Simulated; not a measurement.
# Te2Mo: a sublattice displacement scan

Aim: for Te2Mo, measure how stiffly every Te atom is held.

Program: an electronic-structure code. Level of theory: DFT LDA, scalar-relativistic, plane waves, PAW. These are calculated values, not measurements.

### 1 The system as given

The structure is hexagonal, space group P-6m2 (No. 187). Conventional cell: a = 3.560 Å, b = 3.560 Å, c = 17.524 Å, α = 90.00°, β = 90.00°, γ = 120.00°. Around Te (site symmetry 3m) lie 3 Mo at 2.73 Å. Mo (site symmetry -6m2) has 6 Te at 2.73 Å as nearest neighbours.

As a file:

```xyz
3
Lattice="3.5602 0.0000 0.0000 -1.7801 3.0833 0.0000 0.0000 0.0000 17.5241" Properties=species:S:1:pos:R:3 pbc="T T T"
Te    0.0000    2.0555   15.7341
Te    0.0000    2.0555    1.7900
Mo    0.0000    0.0000    0.0000
```

The structure comes from the Materials Project (structure only).

### 2 A first look at the start

File input.yaml:

```yaml
crystal:
  lattice:
    - [3.560232814, 0.0, 0.0]
    - [-1.780116407, 3.0832520603, 0.0]
    - [0.0, 0.0, 17.52405782]
  atoms:
    - { symbol: Te, position: [0.33333333, 0.66666667, 0.89785545] }
    - { symbol: Te, position: [0.33333333, 0.66666667, 0.10214455] }
    - { symbol: Mo, position: [0.0, 0.0, 0.0] }
basis:
  ecutwfc: 300.0
kpoints:
  mp_grid: { grid: [6, 6, 1] }
hamiltonian:
  xc: lda
scf:
  occupations: { method: gaussian, width: 0.1 }
output:
  forces: true
  stress: true
  eigenvalues: true
```

Command:

```
$ dft run input.yaml --threads 1 --pin off --max-ram 2560MiB --backend cpu --events-out ev --progress --plain --runs-dir out
```

The program printed (excerpt; [...] marks lines left out):

```text
[...]
SCF converged after 8 iterations
Free energy (F): -18497.730297 eV
[...]
E sigma→0 (E₀):  -18497.730297 eV
Fermi energy:    2.023653 eV
[...]
--- Forces (eV/Å), atoms counted from 1 ---
  atom   1  Te    -0.00000000    -0.00000000     0.40486193
  atom   2  Te    -0.00000000    -0.00000000    -0.40486193
  atom   3  Mo     0.00000000     0.00000000     0.00000000
[...]
--- Stress (GPa, compression-positive) ---
       -2.061444      -0.000000       0.000000
        0.000000      -2.061444       0.000000
        0.000000       0.000000      -1.207053
  P = ⅓ Tr σ = -1.7766 GPa (-17.766 kbar)
--- Band table (eV; the first three rows and the last of 7) ---
  k-point 0: bands = ["-59.0699", "-34.8894", "-34.8894", "-34.8789", "-34.8789", "-34.8277", "-34.8277", "-34.8142", "-34.8142", "-34.8027", "-34.7930", "-33.2433", "-33.1095", "-33.1095", "-11.0783", "-10.1133", "-3.3892", "-0.1749", "-0.1749", "-0.1100", "0.6112", "0.6112", "1.1302", [...]
[...]
```

It took 1.5 s on 1 thread of Intel Xeon Platinum 8488C (Sapphire Rapids), shared host; peak memory 0.37 GiB.

No relaxation comes first: the listed cell is the starting point.

### 3 The undisturbed cell

File input.yaml:

```yaml
crystal:
  lattice:
    - [3.560232814, 0.0, 0.0]
    - [-1.780116407, 3.0832520603, 0.0]
    - [0.0, 0.0, 17.52405782]
  atoms:
    - { symbol: Te, position: [0.3333333333, 0.6666666667, 0.89785545] }
    - { symbol: Te, position: [0.3333333333, 0.6666666667, 0.10214455] }
    - { symbol: Mo, position: [0.0, 0.0, 0.0] }
basis:
  ecutwfc: 300.0
kpoints:
  mp_grid: { grid: [6, 6, 1] }
hamiltonian:
  xc: lda
scf:
  occupations: { method: gaussian, width: 0.05 }
output:
  forces: true
  stress: true
  eigenvalues: true
```

Command:

```
$ dft run input.yaml --threads 1 --pin off --max-ram 2560MiB --backend cpu --events-out ev --progress --plain --runs-dir out
```

The program printed (excerpt; [...] marks lines left out):

```text
Warning: basis.ecutwfc = 300 eV is below the records' recommended 420 eV, and the density's cutoff is lower with it unless basis.ecutrho_ratio is high enough to keep the records' density cutoff: compare with a run at a higher cutoff
Warning: RAYON_NUM_THREADS=1 ignored (pool sized by the plan → 1); use --threads N
[...]
Pseudopotentials: kind: paw
Pseudopotential: Te, paw, valence charge 16, recommended cutoff 420 eV (normal), Te.paw
Pseudopotential: Mo, paw, valence charge 14, recommended cutoff 420 eV (normal), Mo.paw
Functional definition: SPW92
[...]
Crystal: 3 atoms, lattice volume = 192.363 Å³
Basis set: ecut = 300 eV, 2161 PW (Γ)
Bands: 28, of which v1, the nominal top of the filled ones, is band 23 counted from 1 (22 counted from 0)
Symmetry: 12 space group operations
Space group: P-6m2 (ITA 187), of the structure as read, at distance tolerance 5.8e-5 Å
k-points: 7 of 36 (time reversal used)
[...]
SCF iter   1: F=—  HF=-18497.735822 eV  |F-HF|=—  |Δ(HF+E_count)|=         —  Δρ=4.98e-3  dr2=2.47e-2  ethr=1.77e-3  ⟨swp⟩=8.6  Hψ=922  notcnv=0
[...]
SCF iter   8: F=-18497.730297 eV  HF=-18497.730297 eV  |F-HF|=5.94e-9  |Δ(HF+E_count)|=   6.50e-8  Δρ=1.45e-6  dr2=1.08e-8  ethr=2.17e-10  ⟨swp⟩=6.0  Hψ=732  notcnv=0
[...]
SCF converged after 8 iterations
Free energy (F): -18497.730297 eV
[...]
E sigma→0 (E₀):  -18497.730297 eV
Fermi energy:    2.023655 eV
[...]
--- Forces (eV/Å), atoms counted from 1 ---
  atom   1  Te     0.00000000    -0.00000000     0.40485841
  atom   2  Te    -0.00000000    -0.00000000    -0.40485841
  atom   3  Mo     0.00000000     0.00000000     0.00000000
[...]
--- Stress (GPa, compression-positive) ---
       -2.061441       0.000000       0.000000
       -0.000000      -2.061441       0.000000
        0.000000       0.000000      -1.207050
  P = ⅓ Tr σ = -1.7766 GPa (-17.766 kbar)
--- Band table (eV; the first three rows and the last of 7) ---
  k-point 0: bands = ["-59.0699", "-34.8894", "-34.8894", "-34.8789", "-34.8789", "-34.8277", "-34.8277", "-34.8142", "-34.8142", "-34.8027", "-34.7930", "-33.2433", "-33.1095", "-33.1095", "-11.0783", "-10.1133", "-3.3892", "-0.1749", "-0.1749", "-0.1100", "0.6112", "0.6112", "1.1302", [...]
[...]
```

It took 1.5 s on 1 thread of Intel Xeon Platinum 8488C (Sapphire Rapids), shared host; peak memory 0.37 GiB.

Reference values: F = -18497.7303 eV; pressure -1.78 GPa; largest force 0.405 eV/Å; gap on the mesh 1.04 eV.

### 4 The scan: a sublattice displacement scan

Every Te atom is moved by x along the Cartesian unit vector (0.000, -0.754, 0.657); the cell and all other atoms stay fixed. Forces below are components along that vector, summed over the moved atoms.

### 5 x = -0.100 Å

Changes to input.yaml since step 3:

```diff
@@ -6,4 +6,4 @@
   atoms:
-    - { symbol: Te, position: [0.3333333333, 0.6666666667, 0.89785545] }
-    - { symbol: Te, position: [0.3333333333, 0.6666666667, 0.10214455] }
+    - { symbol: Te, position: [0.3455628556, 0.6911257112, 0.8941079128] }
+    - { symbol: Te, position: [0.3455628556, 0.6911257112, 0.0983970128] }
     - { symbol: Mo, position: [0.0, 0.0, 0.0] }
```

Command:

```
$ dft run input.yaml --threads 1 --pin off --max-ram 2560MiB --backend cpu --events-out ev --progress --plain --runs-dir out
```

The program printed (excerpt; [...] marks lines left out):

```text
Warning: basis.ecutwfc = 300 eV is below the records' recommended 420 eV, and the density's cutoff is lower with it unless basis.ecutrho_ratio is high enough to keep the records' density cutoff: compare with a run at a higher cutoff
Warning: RAYON_NUM_THREADS=1 ignored (pool sized by the plan → 1); use --threads N
[...]
[... 4 set-up lines as earlier in the session ...]
[...]
Crystal: 3 atoms, lattice volume = 192.363 Å³
Basis set: ecut = 300 eV, 2161 PW (Γ)
Bands: 28, of which v1, the nominal top of the filled ones, is band 23 counted from 1 (22 counted from 0)
Symmetry: 2 space group operations
Space group: Cm (ITA 8), of the structure as read, at distance tolerance 5.8e-5 Å
k-points: 13 of 36 (time reversal used)
[...]
SCF iter   1: F=—  HF=-18497.652800 eV  |F-HF|=—  |Δ(HF+E_count)|=         —  Δρ=4.96e-3  dr2=2.57e-2  ethr=1.77e-3  ⟨swp⟩=9.0  Hψ=1754  notcnv=0
[...]
SCF iter   8: F=-18497.647171 eV  HF=-18497.647171 eV  |F-HF|=4.85e-8  |Δ(HF+E_count)|=   1.15e-6  Δρ=3.96e-6  dr2=8.77e-8  ethr=2.17e-10  ⟨swp⟩=5.2  Hψ=1510  notcnv=0
[...]
SCF converged after 8 iterations
Free energy (F): -18497.647171 eV
[...]
E sigma→0 (E₀):  -18497.647171 eV
Fermi energy:    2.011675 eV
[...]
--- Forces (eV/Å), atoms counted from 1 ---
  atom   1  Te     0.00000000    -0.43636909     0.98913186
  atom   2  Te     0.00000000    -0.56858911     0.38310467
  atom   3  Mo     0.00000000     1.00495024    -1.37221609
[...]
--- Stress (GPa, compression-positive) ---
       -1.524934       0.000000       0.000000
        0.000000      -2.338617      -0.142223
        0.000000      -0.142223      -0.978217
  P = ⅓ Tr σ = -1.6139 GPa (-16.139 kbar)
--- Band table (eV; the first three rows and the last of 13) ---
  k-point 0: bands = ["-59.0684", "-34.9216", "-34.9206", "-34.8721", "-34.8654", "-34.8564", "-34.8552", "-34.8431", "-34.7968", "-34.7896", "-34.7649", "-33.2445", "-33.1131", "-33.1022", "-11.0838", "-10.1188", "-3.3941", "-0.2533", "-0.1603", "-0.1602", "0.4326", "0.8338", "1.1790", [...]
[...]
```

It took 2.4 s on 1 thread of Intel Xeon Platinum 8488C (Sapphire Rapids), shared host; peak memory 0.39 GiB.

### 6 At x = 0.075 Å

Changes to input.yaml since step 5:

```diff
@@ -6,4 +6,4 @@
   atoms:
-    - { symbol: Te, position: [0.3455628556, 0.6911257112, 0.8941079128] }
-    - { symbol: Te, position: [0.3455628556, 0.6911257112, 0.0983970128] }
+    - { symbol: Te, position: [0.3241611916, 0.6483223832, 0.9006661029] }
+    - { symbol: Te, position: [0.3241611916, 0.6483223832, 0.1049552029] }
     - { symbol: Mo, position: [0.0, 0.0, 0.0] }
```

Command:

```
$ dft run input.yaml --threads 1 --pin off --max-ram 2560MiB --backend cpu --events-out ev --progress --plain --runs-dir out
```

The program printed (excerpt; [...] marks lines left out):

```text
[...]
SCF converged after 8 iterations
Free energy (F): -18497.682924 eV
[...]
E sigma→0 (E₀):  -18497.682924 eV
Fermi energy:    2.016834 eV
[...]
--- Forces (eV/Å), atoms counted from 1 ---
  atom   1  Te     0.00000000     0.43612155    -0.16773403
  atom   2  Te     0.00000000     0.35160408    -0.85981684
  atom   3  Mo     0.00000000    -0.78771582     1.02748885
[...]
--- Stress (GPa, compression-positive) ---
       -2.280104       0.000000       0.000000
        0.000000      -1.693796      -0.093784
        0.000000      -0.093784      -1.073691
  P = ⅓ Tr σ = -1.6825 GPa (-16.825 kbar)
--- Band table (eV; the first three rows and the last of 13) ---
  k-point 0: bands = ["-59.0690", "-34.9110", "-34.9107", "-34.8688", "-34.8662", "-34.8515", "-34.8477", "-34.8311", "-34.8014", "-34.7952", "-34.7717", "-33.2440", "-33.1114", "-33.1052", "-11.0813", "-10.1165", "-3.3918", "-0.2316", "-0.1567", "-0.1393", "0.4817", "0.7686", "1.1575", [...]
[...]
```

Run time: 2.4 s. Hardware: 1 thread of Intel Xeon Platinum 8488C (Sapphire Rapids), shared host; peak memory 0.36 GiB.

### 7 Point x = -0.050 Å

Changes to input.yaml since step 6:

```diff
@@ -6,4 +6,4 @@
   atoms:
-    - { symbol: Te, position: [0.3241611916, 0.6483223832, 0.9006661029] }
-    - { symbol: Te, position: [0.3241611916, 0.6483223832, 0.1049552029] }
+    - { symbol: Te, position: [0.3394480945, 0.678896189, 0.8959816814] }
+    - { symbol: Te, position: [0.3394480945, 0.678896189, 0.1002707814] }
     - { symbol: Mo, position: [0.0, 0.0, 0.0] }
```

Command:

```
$ dft run input.yaml --threads 1 --pin off --max-ram 2560MiB --backend cpu --events-out ev --progress --plain --runs-dir out
```

The program printed (excerpt; [...] marks lines left out):

```text
Warning: basis.ecutwfc = 300 eV is below the records' recommended 420 eV, and the density's cutoff is lower with it unless basis.ecutrho_ratio is high enough to keep the records' density cutoff: compare with a run at a higher cutoff
Warning: RAYON_NUM_THREADS=1 ignored (pool sized by the plan → 1); use --threads N
[...]
[... 4 set-up lines as earlier in the session ...]
[...]
Crystal: 3 atoms, lattice volume = 192.363 Å³
Basis set: ecut = 300 eV, 2161 PW (Γ)
Bands: 28, of which v1, the nominal top of the filled ones, is band 23 counted from 1 (22 counted from 0)
[... 2 set-up lines as earlier in the session ...]
k-points: 13 of 36 (time reversal used)
[...]
SCF iter   1: F=—  HF=-18497.714734 eV  |F-HF|=—  |Δ(HF+E_count)|=         —  Δρ=4.98e-3  dr2=2.50e-2  ethr=1.77e-3  ⟨swp⟩=9.0  Hψ=1754  notcnv=0
[...]
SCF iter   8: F=-18497.709464 eV  HF=-18497.709464 eV  |F-HF|=3.93e-8  |Δ(HF+E_count)|=   1.04e-6  Δρ=4.14e-6  dr2=6.11e-8  ethr=2.17e-10  ⟨swp⟩=5.2  Hψ=1520  notcnv=0
[...]
SCF converged after 8 iterations
Free energy (F): -18497.709464 eV
[...]
E sigma→0 (E₀):  -18497.709464 eV
Fermi energy:    2.020519 eV
[...]
--- Forces (eV/Å), atoms counted from 1 ---
  atom   1  Te     0.00000000    -0.23693146     0.72097656
  atom   2  Te     0.00000000    -0.27118665    -0.03735278
  atom   3  Mo     0.00000000     0.50812214    -0.68354577
[...]
--- Stress (GPa, compression-positive) ---
       -1.832056       0.000000       0.000000
        0.000000      -2.225649      -0.037199
        0.000000      -0.037199      -1.149129
  P = ⅓ Tr σ = -1.7356 GPa (-17.356 kbar)
--- Band table (eV; the first three rows and the last of 13) ---
  k-point 0: bands = ["-59.0696", "-34.9019", "-34.9016", "-34.8711", "-34.8708", "-34.8424", "-34.8392", "-34.8198", "-34.8058", "-34.8028", "-34.7793", "-33.2437", "-33.1116", "-33.1065", "-11.0798", "-10.1148", "-3.3905", "-0.2094", "-0.1561", "-0.1235", "0.5141", "0.7192", "1.1424", [...]
[...]
```

Run time: 2.4 s. Hardware: 1 thread of Intel Xeon Platinum 8488C (Sapphire Rapids), shared host; peak memory 0.39 GiB.

(Continued in part 2 of 2.)
